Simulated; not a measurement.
# ZrO2: relaxation and properties, part 3 of 3

The task, for ZrO2: find the equilibrium cell, compute bands, density of states and charges and locate the band edges and the effective masses.

DFT r2SCAN, scalar-relativistic, plane waves, PAW.

### 5 Band edges anywhere in the zone

File input.yaml:

```yaml
crystal:
  lattice:
    - [5.0992851471, 0.0, 0.0]
    - [0.0, 10.0925780136, 0.0]
    - [0.0, 0.0, 5.2701947953]
  atoms:
    - { symbol: Zr, position: [0.7529963863, 0.3844371761, 0.965878333] }
    - { symbol: Zr, position: [0.2470036137, 0.8844371761, 0.534121667] }
    - { symbol: Zr, position: [0.7470036137, 0.6155628239, 0.465878333] }
    - { symbol: Zr, position: [0.2529963863, 0.1155628239, 0.034121667] }
    - { symbol: Zr, position: [0.2470036137, 0.6155628239, 0.034121667] }
    - { symbol: Zr, position: [0.7529963863, 0.1155628239, 0.465878333] }
    - { symbol: Zr, position: [0.2529963863, 0.3844371761, 0.534121667] }
    - { symbol: Zr, position: [0.7470036137, 0.8844371761, 0.965878333] }
    - { symbol: O, position: [0.627591636, 0.2895918222, 0.6258080549] }
    - { symbol: O, position: [0.372408364, 0.7895918222, 0.8741919451] }
    - { symbol: O, position: [0.872408364, 0.7104081778, 0.1258080549] }
    - { symbol: O, position: [0.127591636, 0.2104081778, 0.3741919451] }
    - { symbol: O, position: [0.372408364, 0.7104081778, 0.3741919451] }
    - { symbol: O, position: [0.627591636, 0.2104081778, 0.1258080549] }
    - { symbol: O, position: [0.127591636, 0.2895918222, 0.8741919451] }
    - { symbol: O, position: [0.872408364, 0.7895918222, 0.6258080549] }
    - { symbol: O, position: [0.9977788236, 0.4778003708, 0.2611878189] }
    - { symbol: O, position: [0.0022211764, 0.9778003708, 0.2388121811] }
    - { symbol: O, position: [0.5022211764, 0.5221996292, 0.7611878189] }
    - { symbol: O, position: [0.4977788236, 0.0221996292, 0.7388121811] }
    - { symbol: O, position: [0.0022211764, 0.5221996292, 0.7388121811] }
    - { symbol: O, position: [0.9977788236, 0.0221996292, 0.7611878189] }
    - { symbol: O, position: [0.4977788236, 0.4778003708, 0.2388121811] }
    - { symbol: O, position: [0.5022211764, 0.9778003708, 0.2611878189] }
basis:
  ecutwfc: 500
kpoints:
  mp_grid: { grid: [6, 4, 4] }
  band_path: { path: [VBM, CBM], npoints: 2 }
hamiltonian:
  xc: r2scan
scf:
  occupations: { method: gaussian, width: 0.02 }
output:
  forces: false
  stress: false
  eigenvalues: true
checkpoint:
  read: start.run
  write: ck
  compress: false
  write_wavefunctions: false
  write_every: 100000
```

On the command line:

```sh
> dft run input.yaml --threads 4 --pin off --max-ram 10240MiB --backend cpu --events-out ev --progress --plain --runs-dir out
```

Log (excerpt; [...] marks lines left out):

```text
Warning: RAYON_NUM_THREADS=4 ignored (pool sized by the plan → 4); use --threads N
[...]
Pseudopotentials: kind: paw
Pseudopotential: Zr, paw, valence charge 12, recommended cutoff 500 eV (meta_gga), Zr.paw
Pseudopotential: O, paw, valence charge 6, recommended cutoff 500 eV (meta_gga), O.paw
Functional definition: r2SCAN
[...]
Crystal: 24 atoms, lattice volume = 271.230 Å³
[...]
NSCF: frozen V_eff on 16 k-points
NSCF: frozen V_eff on 20 k-points
NSCF: frozen V_eff on 15 k-points
NSCF: frozen V_eff on 9 k-points
NSCF: frozen V_eff on 17 k-points
NSCF: frozen V_eff on 5 k-points
NSCF: frozen V_eff on 17 k-points
NSCF: frozen V_eff on 5 k-points
NSCF: frozen V_eff on 17 k-points
NSCF: frozen V_eff on 7 k-points
NSCF: frozen V_eff on 3 k-points
SCF converged after 2 iterations
Free energy (F): -42705.498906 eV
[...]
E sigma→0 (E₀):  -42705.498906 eV
Fermi energy:    12.916983 eV
[...]
--- Band table (eV; the first three rows and the last of 36) ---
[...]
```

Wall time 1.8 min (4 threads of Intel Xeon 6975P-C (Granite Rapids), shared host); peak memory 2.3 GiB.

start.run is the saved state of the run that this one goes on from.

### 6 Levels beside the edges

Edit input.yaml of step 5 so:

```diff
@@ -34,3 +34,2 @@
   mp_grid: { grid: [6, 4, 4] }
-  band_path: { path: [VBM, CBM], npoints: 2 }
 hamiltonian:
@@ -43,2 +42,35 @@
   eigenvalues: true
+  eigenstates:
+    kpoints:
+      - [0.0, 0.0, -0.088542]
+      - [0.016231529, 0.0, -0.088542]
+      - [-0.016231529, 0.0, -0.088542]
+      - [0.0, 0.032125674, -0.088542]
+      - [0.0, -0.032125674, -0.088542]
+      - [0.0, 0.0, -0.071766449]
+      - [0.0, 0.0, -0.105317551]
+      - [0.011477424, 0.022716282, -0.088542]
+      - [-0.011477424, -0.022716282, -0.088542]
+      - [0.011477424, 0.0, -0.076679894]
+      - [-0.011477424, 0.0, -0.100404106]
+      - [0.0, 0.022716282, -0.076679894]
+      - [0.0, -0.022716282, -0.100404106]
+      - [0.009371277, 0.018547766, -0.078856631]
+      - [-0.009371277, -0.018547766, -0.098227369]
+      - [0.380208, 0.0, -0.151042]
+      - [0.396439529, 0.0, -0.151042]
+      - [0.363976471, 0.0, -0.151042]
+      - [0.380208, 0.032125674, -0.151042]
+      - [0.380208, -0.032125674, -0.151042]
+      - [0.380208, 0.0, -0.134266449]
+      - [0.380208, 0.0, -0.167817551]
+      - [0.391685424, 0.022716282, -0.151042]
+      - [0.368730576, -0.022716282, -0.151042]
+      - [0.391685424, 0.0, -0.139179894]
+      - [0.368730576, 0.0, -0.162904106]
+      - [0.380208, 0.022716282, -0.139179894]
+      - [0.380208, -0.022716282, -0.162904106]
+      - [0.389579277, 0.018547766, -0.141356631]
+      - [0.370836723, -0.018547766, -0.160727369]
+    e_range: [-5.777103, 5.777103]
 checkpoint:
```

On the command line:

```sh
> dft run input.yaml --threads 4 --pin off --max-ram 10240MiB --backend cpu --events-out ev --progress --plain --runs-dir out
```

Log (excerpt; [...] marks lines left out):

```text
[...]
NSCF: frozen V_eff on 30 k-points
SCF converged after 2 iterations
Free energy (F): -42705.498906 eV
[...]
E sigma→0 (E₀):  -42705.498906 eV
Fermi energy:    12.916983 eV
[...]
--- Band table (eV; the first three rows and the last of 36) ---
[...]
```

Wall time 33 s (4 threads of Intel Xeon 6975P-C (Granite Rapids), shared host); peak memory 2.2 GiB.

The search puts the valence top at k = (0.000, 0.000, -0.089) and the conduction bottom at (0.380, 0.000, -0.151), 4.28 eV apart.

Effective masses from the curvature, by central differences over 0.02 1/Å, in electron masses along Cartesian directions (n/a: flat, of the wrong sign, or not an extremum):

| carrier | band | x | y | z | [110] | [101] | [011] | [111] |
| --- | --- | --- | --- | --- | --- | --- | --- | --- |
| hole | 96 | 3.07 | 3.47 | 1.05 | 3.26 | 1.57 | 1.61 | 1.92 |
| hole | 95 | n/a | n/a | n/a | n/a | n/a | n/a | n/a |
| electron | 97 | 0.98 | 1.12 | 5.24 | 1.04 | 2.62 | 1.84 | 1.81 |

Spin-orbit coupling is left out. With atoms this heavy it can split or remix the bands at the edges, so these masses can change.

### 7 What came out

The summary covers parts 1 to 3.

```
                                                               quantity                                                                                   value
                                                           relaxed cell              a = 5.099 Å, b = 10.093 Å, c = 5.270 Å, α = 90.00°, β = 90.00°, γ = 90.00°
                                                   space group (0.01 Å)                                                                           Pbca (No. 61)
                                                                 volume                                                                           11.30 Å³/atom
formation energy (elements from runs with the same settings, not shown)                                                                           -3.73 eV/atom
                                                                    gap                                                           4.28 eV, indirect on the path
                                                      gap over the zone                                                                       4.28 eV, indirect
                          valence top, conduction bottom (fractional k)                                          (0.000, 0.000, -0.089), (0.380, 0.000, -0.151)
                                                            hole masses  1.05 to 3.47 m0 along the directions sampled, bands without a fitted extremum left out
                                                        electron masses                                            0.98 to 5.24 m0 along the directions sampled
```

What this shows: Relaxation left the volume within 0.5 % of the start. The gap is 4.28 eV, with the valence top between Γ and Z and the conduction bottom between Γ and X on the path. Of the projected weight, the top eV of the valence band is O 2p (94 %), and the lowest eV of the conduction band Zr 4d (89 %). The curvatures give 0.98 to 5.24 m0 for electrons and 1.05 to 3.47 m0 for holes. These cover the sampled directions only, and leave out those where a band is flat or has no extremum.
